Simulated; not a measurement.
# CF2InNO: Born-Oppenheimer dynamics

Aim: follow CF2InNO for 20 steps with a Nosé-Hoover thermostat (1000 K) and see how far bonds stretch and how energy moves between motion and potential.

Method: BLYP/def2-SVP with D4 dispersion; program: unnamed code, Gaussian basis.

1 further run of the same task is left out (for a known fault of the program).

**1. Structure used throughout**

The geometry comes from an earlier relaxation with PBE0-D4 in a triple-zeta def2 set; it is a stationary point. In takes the def2 core potential; no spin-orbit term is included.

SMILES `O=C=[N][In]([F])[F]`, 6 atoms, charge 0, spin multiplicity 1.

Atoms are counted from 1 here; the program's logs count them from 0.

Bond lengths: O1–C2 1.162 Å, C2–N3 1.209 Å, N3–In4 1.991 Å, In4–F5 1.918 Å, In4–F6 1.925 Å. Angles: O1–C2–N3 175.5°, C2–N3–In4 134.1°, N3–In4–F5 121.0°, N3–In4–F6 123.1°, F5–In4–F6 115.9°.

Geometry (Å):

```xyz
6
CF2InNO
O     1.0343   -2.1326    1.6615
C     0.7671   -1.4530    0.7573
N     0.5363   -0.8076   -0.2382
In   -0.4461    0.8871   -0.5950
F    -0.5775    1.5977   -2.3721
F    -1.3141    1.9084    0.7864
```

**2. The run**

File in.yaml:

```yaml
crystal:
  periodic: [false, false, false]
  atoms:
    - {symbol: O, position_ang: [1.034338, -2.132618, 1.661547]}
    - {symbol: C, position_ang: [0.767111, -1.452958, 0.757316]}
    - {symbol: N, position_ang: [0.536293, -0.807558, -0.238199]}
    - {symbol: In, position_ang: [-0.446131, 0.887055, -0.594978]}
    - {symbol: F, position_ang: [-0.577520, 1.597713, -2.372087]}
    - {symbol: F, position_ang: [-1.314092, 1.908356, 0.786401]}
basis:
  gaussian: {orbitals: def2-SVP}
hamiltonian: {xc: {name: BLYP}, dispersion: d4}
md: {timestep: 0.5 fs, n_steps: 20, ensemble: nvt_nose_hoover, temperature: 1000, initial_velocities: maxwell_boltzmann, seed: 281}
```

On the command line:

```sh
> dft run in.yaml --threads 4 --pin off --events-out ev --progress --plain --max-ram 10444MiB
```

Log, shortened:

```text
Functional definition: BLYP
  name "BLYP"
  cite "Becke, Phys. Rev. A 38, 3098 (1988) doi:10.1103/PhysRevA.38.3098"
  cite "Lee, Yang & Parr, Phys. Rev. B 37, 785 (1988) doi:10.1103/PhysRevB.37.785"
[...]
1085 factors; their error is unknown
[...]
mean field -15172.93795061 eV, -557.5951850984 hartree, gradient 2.2e-5 eV, S^2 0.000000; 0 other end points of the search recorded, 0 dependent functions left out
[...]
reference -15172.93828771 eV, -557.5951974864 hartree; 30, 30 occupied and 66, 66 virtual orbitals, 1085 factors
md step     0: t =     0.00 fs  T =  1000.0 K  F+E_penalty+E_count = -15173.21376757 eV  E_kin = 0.517040 eV  conserved = -15172.69672757 eV  (30 SCF iters)
[...]
md step     5: t =     2.50 fs  T =  1065.7 K  F+E_penalty+E_count = -15173.24781574 eV  E_kin = 0.551011 eV  conserved = -15172.69679557 eV  (32 SCF iters)
[...]
md step    10: t =     5.00 fs  T =  1048.8 K  F+E_penalty+E_count = -15173.23920604 eV  E_kin = 0.542295 eV  conserved = -15172.69685303 eV  (33 SCF iters)
[...]
md step    15: t =     7.50 fs  T =   923.9 K  F+E_penalty+E_count = -15173.17457968 eV  E_kin = 0.477681 eV  conserved = -15172.69676915 eV  (33 SCF iters)
[...]
md step    19: t =     9.50 fs  T =   787.0 K  F+E_penalty+E_count = -15173.10367109 eV  E_kin = 0.406886 eV  conserved = -15172.69663231 eV  (34 SCF iters)
[...]
md step    20: t =    10.00 fs  T =   756.0 K  F+E_penalty+E_count = -15173.08761390 eV  E_kin = 0.390862 eV  conserved = -15172.69660363 eV  (31 SCF iters)
Total energy: -15173.08795355 eV, -557.6006976047 hartree
Atom 0 at     1.004543    -2.118355     1.730150 Å, force     0.116227     1.509828    -0.661001 eV/Å
Atom 1 at     0.806379    -1.364949     0.820938 Å, force    -0.873813    -1.470714    -1.831770 eV/Å
Atom 2 at     0.523154    -0.944363    -0.355162 Å, force     0.743032    -0.061788     2.549748 eV/Å
Atom 3 at    -0.435364     0.880679    -0.594780 Å, force     0.291040    -0.182756    -1.016439 eV/Å
Atom 4 at    -0.623117     1.690443    -2.399102 Å, force     0.070092    -0.200681     0.336607 eV/Å
Atom 5 at    -1.323613     1.887369     0.800457 Å, force    -0.346577     0.406111     0.622856 eV/Å
Dipole moment:     0.113750    -0.075221     0.053725 e Å
```

Run time: 19 s. Hardware: 4 threads of Arm Neoverse V1, shared host.

**3. Frames and traces**

Step by step, with energies from the first frame:

| time (fs) | T (K) | potential (meV) | conserved (meV) | N3–In4 (Å) |
| --- | --- | --- | --- | --- |
| 0.0 | 1000 | 0.0 | 0.00 | 1.991 |
| 0.5 | 1018 | -9.1 | -0.02 | 1.995 |
| 1.0 | 1033 | -17.2 | -0.03 | 2.000 |
| 1.5 | 1047 | -24.3 | -0.04 | 2.004 |
| 2.0 | 1058 | -29.9 | -0.05 | 2.008 |
| 2.5 | 1066 | -34.0 | -0.07 | 2.012 |
| 3.0 | 1070 | -36.5 | -0.08 | 2.016 |
| 3.5 | 1071 | -37.0 | -0.10 | 2.020 |
| 4.0 | 1068 | -35.5 | -0.11 | 2.024 |
| 4.5 | 1061 | -31.6 | -0.12 | 2.028 |
| 5.0 | 1049 | -25.4 | -0.12 | 2.032 |
| 5.5 | 1032 | -16.8 | -0.12 | 2.036 |
| 6.0 | 1011 | -5.8 | -0.11 | 2.040 |
| 6.5 | 985 | 7.4 | -0.10 | 2.044 |
| 7.0 | 956 | 22.6 | -0.07 | 2.048 |
| 7.5 | 924 | 39.2 | -0.04 | 2.052 |
| 8.0 | 890 | 56.8 | -0.01 | 2.057 |
| 8.5 | 855 | 74.9 | 0.03 | 2.061 |
| 9.0 | 820 | 92.8 | 0.06 | 2.066 |
| 9.5 | 787 | 110.1 | 0.10 | 2.070 |
| 10.0 | 756 | 126.2 | 0.12 | 2.075 |

Positions (Å) and forces (eV/Å) at 10.0 fs:

```xyz
6

O     1.005   -2.118    1.730    0.116    1.510   -0.661
C     0.806   -1.365    0.821   -0.874   -1.471   -1.832
N     0.523   -0.944   -0.355    0.743   -0.062    2.550
In   -0.435    0.881   -0.595    0.291   -0.183   -1.016
F    -0.623    1.690   -2.399    0.070   -0.201    0.337
F    -1.324    1.887    0.800   -0.347    0.406    0.623
```

**4. What came out**

| quantity | value |
| --- | --- |
| length | 20 steps of 0.5 fs |
| temperature, first and last frame | 1000, 756 K |
| temperature, second half | mean 915 K, from 756 to 1049 K |
| swing of the potential | 163 meV |
| largest change of the conserved energy | 0.12 meV |
| range of N3–In4 | 1.991 to 2.075 Å |

**Reading.** The conserved energy moves by 0.12 meV, 0.1 % of the potential's swing, so the step is short enough for this stretch. N3–In4 swings most, by 0.08 Å; no bond breaks. A run of 10 fs gives no averages.
